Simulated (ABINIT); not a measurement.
# MoPd (R-3m) in ABINIT: equation of state

Aim: energy against volume of MoPd in PBEsol, for its equilibrium volume and stiffness.

Program: ABINIT 10.8.3 (patched build). These are calculated values, not measurements. Logs are shortened: lines on timing, memory, paths and dates and some standing lists are left out, and cuts for length are marked. The log counts tension as positive stress, the text compression.

## 1. Starting point

It takes space group R-3m (No. 166, trigonal). Conventional cell: a = 2.775 Å, b = 2.775 Å, c = 13.934 Å, α = 90.00°, β = 90.00°, γ = 120.00°. Pd (site symmetry -3m) is surrounded by 6 Pd at 2.78 Å and 6 Mo at 2.82 Å. Around Mo (site symmetry -3m) lie 6 Mo at 2.78 Å and 6 Pd at 2.82 Å.

The cell comes from a database or a generator and needn't be the stable form of this composition.

## 2. Equation of state, PBEsol

run.abi

```
# Datasets: one volume each
ndtset 7
getwfk -1
scalecart1 3*0.9795861087
scalecart2 3*0.9864848297
scalecart3 3*0.9932883884
scalecart4 3*1.0000000000
scalecart5 3*1.0066227096
scalecart6 3*1.0131594038
scalecart7 3*1.0196128224

# Pseudopotentials
pp_dirpath "./"
pseudos "Pd.upf, Mo.upf"

# Structure
acell 9.284960394 9.284960394 9.284960394
rprim
     0.2824258045     0.1630586142     0.9453293359
    -0.2824258045     0.1630586142     0.9453293359
     0.0000000000    -0.3261172285     0.9453293359
ntypat 2
znucl 46 42
natom 2
typat 1 2
xred
     0.5000000000     0.5000000000     0.5000000000
     0.0000000000     0.0000000000     0.0000000000

# Plane-wave basis
ecut 41.0

# k points
kptopt 1
ngkpt 11 11 11
nshiftk 1
shiftk 0.0 0.0 0.0

# Exchange and correlation
ixc -116133

# Bands and occupations
nband 20
occopt 3
tsmear 0.05 eV

# SCF cycle
nstep 100
tolvrs 1.0e-10

# Output
iomode 3
prtwf 1
prtden 0
prteig 0
prtebands 0
enunit 1
```

Potentials or basis: PseudoDojo NC SR PBEsol v0.4.1 standard.

Launch:

```bash
abinit run.abi > log 2>&1
```

run.abo:

```text
.Version 10.8.3 of ABINIT
 DATASET    1 : space group R-3 m (#166); Bravais hR (rhombohedral)
================================================================================
 Values of the parameters that define the memory need for DATASET  1.
     intxc =       0    ionmov =       0      iscf =       7    lmnmax =       6
     lnmax =       6     mgfft =      54  mpssoang =       3    mqgrid =    3001
     natom =       2  nloc_mem =       1    nspden =       1   nspinor =       1
    nsppol =       1      nsym =      12    n1xccc =    2501    ntypat =       2
    occopt =       3   xclevel =       2
       mpw =        2494          nfft =      157464          nkpt =         146
================================================================================
================================================================================
[... 61 lines left out ...]
 DATASET    7 : space group R-3 m (#166); Bravais hR (rhombohedral)
================================================================================
 Values of the parameters that define the memory need for DATASET  7.
     intxc =       0    ionmov =       0      iscf =       7    lmnmax =       6
     lnmax =       6     mgfft =      60  mpssoang =       3    mqgrid =    3001
     natom =       2  nloc_mem =       1    nspden =       1   nspinor =       1
    nsppol =       1      nsym =      12    n1xccc =    2501    ntypat =       2
    occopt =       3   xclevel =       2
       mpw =        2811          nfft =      216000          nkpt =         146
================================================================================
================================================================================

--------------------------------------------------------------------------------
------------- Echo of variables that govern the present computation ------------
--------------------------------------------------------------------------------
 -outvars: echo values of preprocessed input variables --------
            acell      9.2849603940E+00  9.2849603940E+00  9.2849603940E+00 Bohr
              amu      1.06420000E+02  9.59400000E+01
             ecut      4.10000000E+01 Hartree
           enunit           1
           getwfk          -1
                       outvar_i_n : Printing only first  50 k-points.
              ixc     -116133
           jdtset        1    2    3    4    5    6    7
                       outvar_i_n : Printing only first  50 k-points.
         kptrlatt       11    0    0      0   11    0      0    0   11
          kptrlen1     5.65131778E+01
          kptrlen2     5.69111710E+01
          kptrlen3     5.73036743E+01
          kptrlen4     5.76908730E+01
          kptrlen5     5.80729429E+01
          kptrlen6     5.84500505E+01
          kptrlen7     5.88223538E+01
            natom           2
            nband          20
           ndtset           7
            ngfft1         54      54      54
            ngfft2         54      54      54
            ngfft3         54      54      54
            ngfft4         54      54      54
            ngfft5         54      54      54
            ngfft6         60      60      60
            ngfft7         60      60      60
             nkpt         146
            nstep         100
             nsym          12
           ntypat           2
                       prtocc : prtvol=0, do not print more k-points.
           occopt           3
           prtden           0
        prtebands           0
           prteig           0
            rprim1     2.7666039483E-01  1.5972995337E-01  9.2603148559E-01
                      -2.7666039483E-01  1.5972995337E-01  9.2603148559E-01
                       0.0000000000E+00 -3.1945990685E-01  9.2603148559E-01
            rprim2     2.7860877166E-01  1.6085484926E-01  9.3255304894E-01
                      -2.7860877166E-01  1.6085484926E-01  9.3255304894E-01
                       0.0000000000E+00 -3.2170969862E-01  9.3255304894E-01
            rprim3     2.8053027219E-01  1.6196422811E-01  9.3898465256E-01
                      -2.8053027219E-01  1.6196422811E-01  9.3898465256E-01
                       0.0000000000E+00 -3.2392845633E-01  9.3898465256E-01
            rprim4     2.8242580450E-01  1.6305861420E-01  9.4532933590E-01
                      -2.8242580450E-01  1.6305861420E-01  9.4532933590E-01
                       0.0000000000E+00 -3.2611722850E-01  9.4532933590E-01
            rprim5     2.8429622859E-01  1.6413850405E-01  9.5158997757E-01
                      -2.8429622859E-01  1.6413850405E-01  9.5158997757E-01
                       0.0000000000E+00 -3.2827700820E-01  9.5158997757E-01
            rprim6     2.8614235970E-01  1.6520436835E-01  9.5776930636E-01
                      -2.8614235970E-01  1.6520436835E-01  9.5776930636E-01
                       0.0000000000E+00 -3.3040873680E-01  9.5776930636E-01
            rprim7     2.8796497164E-01  1.6625665384E-01  9.6386991227E-01
                      -2.8796497164E-01  1.6625665384E-01  9.6386991227E-01
                       0.0000000000E+00 -3.3251330778E-01  9.6386991227E-01
          spgroup         166
           tolvrs      1.00000000E-10
           tsmear      1.83746611E-03 Hartree
            typat      1  2
                       outvars : Printing only first  50 k-points.
           xangst1     0.0000000000E+00 -2.4065438974E-10  6.8249299855E+00
                       0.0000000000E+00  0.0000000000E+00  0.0000000000E+00
           xangst2     0.0000000000E+00 -2.4234934087E-10  6.8729944562E+00
                       0.0000000000E+00  0.0000000000E+00  0.0000000000E+00
           xangst3     0.0000000000E+00 -2.4402085101E-10  6.9203959162E+00
                       0.0000000000E+00  0.0000000000E+00  0.0000000000E+00
           xangst4     0.0000000000E+00 -2.4566944756E-10  6.9671567664E+00
                       0.0000000000E+00  0.0000000000E+00  0.0000000000E+00
           xangst5     0.0000000000E+00 -2.4729630407E-10  7.0132982224E+00
                       0.0000000000E+00  0.0000000000E+00  0.0000000000E+00
           xangst6     0.0000000000E+00 -2.4890227844E-10  7.0588403956E+00
                       0.0000000000E+00  0.0000000000E+00  0.0000000000E+00
           xangst7     0.0000000000E+00 -2.5048799019E-10  7.1038023746E+00
                       0.0000000000E+00  0.0000000000E+00  0.0000000000E+00
            xcart1     0.0000000000E+00 -4.5477088761E-10  1.2897248501E+01
                       0.0000000000E+00  0.0000000000E+00  0.0000000000E+00
            xcart2     0.0000000000E+00 -4.5797388104E-10  1.2988077187E+01
                       0.0000000000E+00  0.0000000000E+00  0.0000000000E+00
            xcart3     0.0000000000E+00 -4.6113257742E-10  1.3077652964E+01
                       0.0000000000E+00  0.0000000000E+00  0.0000000000E+00
            xcart4     0.0000000000E+00 -4.6424797340E-10  1.3166018165E+01
                       0.0000000000E+00  0.0000000000E+00  0.0000000000E+00
            xcart5     0.0000000000E+00 -4.6732228664E-10  1.3253212880E+01
                       0.0000000000E+00  0.0000000000E+00  0.0000000000E+00
            xcart6     0.0000000000E+00 -4.7035713836E-10  1.3339275114E+01
                       0.0000000000E+00  0.0000000000E+00  0.0000000000E+00
            xcart7     0.0000000000E+00 -4.7335369928E-10  1.3424240941E+01
                       0.0000000000E+00  0.0000000000E+00  0.0000000000E+00
             xred      5.0000000000E-01  5.0000000000E-01  5.0000000000E-01
                       0.0000000000E+00  0.0000000000E+00  0.0000000000E+00
            znucl       46.00000   42.00000

================================================================================

 chkinp: Checking input parameters for consistency, jdtset=   1.

 chkinp: Checking input parameters for consistency, jdtset=   2.
[... 29 lines left out ...]
 getcut: wavevector=  0.0000  0.0000  0.0000  ngfft=  54  54  54
         ecut(hartree)=     41.000   => boxcut(ratio)=   2.06037

--- Pseudopotential description ------------------------------------------------
- pspini: atom type   1  psp file is ./Pd.upf
12 -116133 2 -1 1238                          pspcod,pspxc,lmax,lloc,mmax
     nproj     2     2     2

- pspini: atom type   2  psp file is ./Mo.upf
12 -116133 2 -1 1640                          pspcod,pspxc,lmax,lloc,mmax
     nproj     2     2     2

   1.34791985E+03                                ecore*ucvol(ha*bohr**3)
--------------------------------------------------------------------------------

================================================================================

--- !BeginCycle
iteration_state: {dtset: 1, }
solver: {iscf: 7, nstep: 100, nline: 4, wfoptalg: 0, }
tolerances: {tolvrs: 1.00E-10, }
...
[... 734 lines left out ...]
 getcut: wavevector=  0.0000  0.0000  0.0000  ngfft=  60  60  60
         ecut(hartree)=     41.000   => boxcut(ratio)=   2.21303

 getcut : COMMENT -
  Note that boxcut > 2.2 ; recall that boxcut=Gcut(box)/Gcut(sphere) = 2
  is sufficient for exact treatment of convolution.
  Such a large boxcut is a waste : you could raise ecut
  e.g. ecut=   50.199576 Hartrees makes boxcut=2

--------------------------------------------------------------------------------

-inwffil : will read wavefunctions from disk file runo_DS5_WFK.nc

================================================================================
[... 266 lines left out ...]
-Cartesian components of stress tensor (GPa)         [Pressure= -1.9903E+01 GPa]
- sigma(1 1)=  1.99907475E+01  sigma(3 2)=  2.91728909E-08
- sigma(2 2)=  1.99907477E+01  sigma(3 1)=  0.00000000E+00
- sigma(3 3)=  1.97261455E+01  sigma(2 1)=  0.00000000E+00

== END DATASET(S) ==============================================================
================================================================================

 -outvars: echo values of variables after computation  --------
            acell      9.2849603940E+00  9.2849603940E+00  9.2849603940E+00 Bohr
           etotal1    -2.0513200610E+02
           etotal2    -2.0513228882E+02
           etotal3    -2.0513184281E+02
           etotal4    -2.0513075040E+02
           etotal5    -2.0512908546E+02
           etotal6    -2.0512691364E+02
           etotal7    -2.0512429397E+02
            fcart1    -0.0000000000E+00 -0.0000000000E+00 -0.0000000000E+00
                      -0.0000000000E+00 -0.0000000000E+00 -0.0000000000E+00
            fcart2    -0.0000000000E+00 -0.0000000000E+00 -0.0000000000E+00
                      -0.0000000000E+00 -0.0000000000E+00 -0.0000000000E+00
            fcart3    -0.0000000000E+00 -0.0000000000E+00 -0.0000000000E+00
                      -0.0000000000E+00 -0.0000000000E+00 -0.0000000000E+00
            fcart4    -0.0000000000E+00 -0.0000000000E+00 -0.0000000000E+00
                      -0.0000000000E+00 -0.0000000000E+00 -0.0000000000E+00
            fcart5    -0.0000000000E+00 -0.0000000000E+00 -0.0000000000E+00
                      -0.0000000000E+00 -0.0000000000E+00 -0.0000000000E+00
[... 38 lines left out ...]
                       9.9156640622E-13  0.0000000000E+00  0.0000000000E+00
           xangst1     0.0000000000E+00 -2.4065438974E-10  6.8249299855E+00
                       0.0000000000E+00  0.0000000000E+00  0.0000000000E+00
           xangst2     0.0000000000E+00 -2.4234934087E-10  6.8729944562E+00
                       0.0000000000E+00  0.0000000000E+00  0.0000000000E+00
           xangst3     0.0000000000E+00 -2.4402085101E-10  6.9203959162E+00
                       0.0000000000E+00  0.0000000000E+00  0.0000000000E+00
           xangst4     0.0000000000E+00 -2.4566944756E-10  6.9671567664E+00
                       0.0000000000E+00  0.0000000000E+00  0.0000000000E+00
           xangst5     0.0000000000E+00 -2.4729630407E-10  7.0132982224E+00
                       0.0000000000E+00  0.0000000000E+00  0.0000000000E+00
           xangst6     0.0000000000E+00 -2.4890227844E-10  7.0588403956E+00
                       0.0000000000E+00  0.0000000000E+00  0.0000000000E+00
           xangst7     0.0000000000E+00 -2.5048799019E-10  7.1038023746E+00
                       0.0000000000E+00  0.0000000000E+00  0.0000000000E+00
             xred      5.0000000000E-01  5.0000000000E-01  5.0000000000E-01
                       0.0000000000E+00  0.0000000000E+00  0.0000000000E+00
 Calculation completed.
```

It took 74 min on 1 thread of Arm Neoverse V1, shared host; peak memory 0.28 GiB.

Results:

```yaml
Equilibrium_volume: 14.83 Å³/atom
Bulk_modulus_at_fixed_shape_and_positions: 249 GPa
Pressure_derivative_of_the_bulk_modulus: 4.8
```

Energy against volume, from the lowest point:
```tsv
volume (Å³/atom)	energy (meV/atom)
14.562	3.85
14.872	0.00
15.182	6.07
15.492	20.93
15.801	43.58
16.111	73.13
16.421	108.78
```

Caveat: pressures at fixed basis lie under the slope of the energies; the cell was scaled at fixed shape and fractional positions, which overstates the stiffness of a crystal with free parameters, most of all of layers and chains.
